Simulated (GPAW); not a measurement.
Set up this calculation in GPAW 26.7.0, as an ASE script.

* Task: equation of state
* Functional: r2SCAN
* Potentials or basis: GPAW PAW data sets (gpaw-data 1.2.1)
* Cutoff: 800 eV
* Basis: pw
* k mesh: 5 × 5 × 5
* Occupations: fermi-dirac, width 0.05 eV
* Spin: no spin polarisation
* Maxiter: 150
* Eos scales: [0.94, 0.96, 0.98, 1.0, 1.02, 1.04, 1.06]

Mg3GaO4:

```
CELL_PARAMETERS angstrom
4.36349 0.00000 0.00000
0.00000 4.36349 0.00000
0.00000 0.00000 4.36349
ATOMIC_POSITIONS crystal
Ga 0.00000 0.00000 0.00000
Mg 0.50000 0.50000 0.00000
Mg 0.50000 0.00000 0.50000
Mg 0.00000 0.50000 0.50000
O 0.00000 0.50000 0.00000
O 0.00000 0.00000 0.50000
O 0.50000 0.50000 0.50000
O 0.50000 0.00000 0.00000
```

The cell comes from a database or a generator and needn't be the stable form of this composition.

The input as run:

run.py

```python
from ase import Atoms
from ase.eos import EquationOfState
from ase.io import Trajectory
from ase.units import GPa
from gpaw import GPAW, PW

atoms = Atoms(['Ga', 'Mg', 'Mg', 'Mg', 'O', 'O', 'O', 'O'],
              cell=[[4.363491, 0.0, 0.0],
                    [0.0, 4.363491, 0.0],
                    [0.0, 0.0, 4.363491]],
              scaled_positions=[[0.0, 0.0, 0.0],
                                [0.5, 0.5, 0.0],
                                [0.5, 0.0, 0.5],
                                [0.0, 0.5, 0.5],
                                [0.0, 0.5, 0.0],
                                [0.0, 0.0, 0.5],
                                [0.5, 0.5, 0.5],
                                [0.5, 0.0, 0.0]],
              pbc=True)

traj = Trajectory('eos.traj', 'w')
volumes, energies = [], []
for x in [0.94, 0.96, 0.98, 1.0, 1.02, 1.04, 1.06]:
    a = atoms.copy()
    a.set_cell(atoms.cell * x**(1 / 3), scale_atoms=True)
    calc = GPAW(mode=PW(800),
                xc='MGGA_X_R2SCAN+MGGA_C_R2SCAN',
                kpts={'size': (5, 5, 5), 'gamma': True},
                occupations={'name': 'fermi-dirac', 'width': 0.05},
                nbands=48,
                convergence={'density': 1e-05, 'energy': 1e-05},
                maxiter=150,
                txt=f'eos-{x:.2f}.txt')
    a.calc = calc
    energies.append(a.get_potential_energy(force_consistent=True))
    volumes.append(a.get_volume())
    p = -a.get_stress()[:3].mean() / GPa
    calc.write(f'eos-{x:.2f}.gpw')
    traj.write(a)
    print(f'{x:.2f} {volumes[-1]:10.4f} A^3 {energies[-1]:14.6f} eV {p:9.3f} GPa', flush=True)

v0, e0, B = EquationOfState(volumes, energies, eos='birchmurnaghan').fit()
print(f'V0 = {v0:.4f} A^3, E0 = {e0:.6f} eV, B0 = {B / GPa:.2f} GPa')
```

Potentials or basis: GPAW PAW data sets (gpaw-data 1.2.1), pw.

Command:

```sh
$ OMP_NUM_THREADS=1 python run.py
```

It gave:

| Quantity | Value |
| --- | --- |
| Equilibrium volume | 10.07 Å³/atom (rough: see the caveat) |
| Bulk modulus | 169 GPa (rough) |

Caveat: the data sets keep Ga 3d, Li 1s and Be 1s frozen, and some such compounds lay over 1.5 % in volume off other programs; the PAW data sets were made with another functional, which shifts forces and pressure a little.

Run time: 11 min on 1 thread of Arm Neoverse V2, with other jobs on the host, peak memory 0.88 GiB.
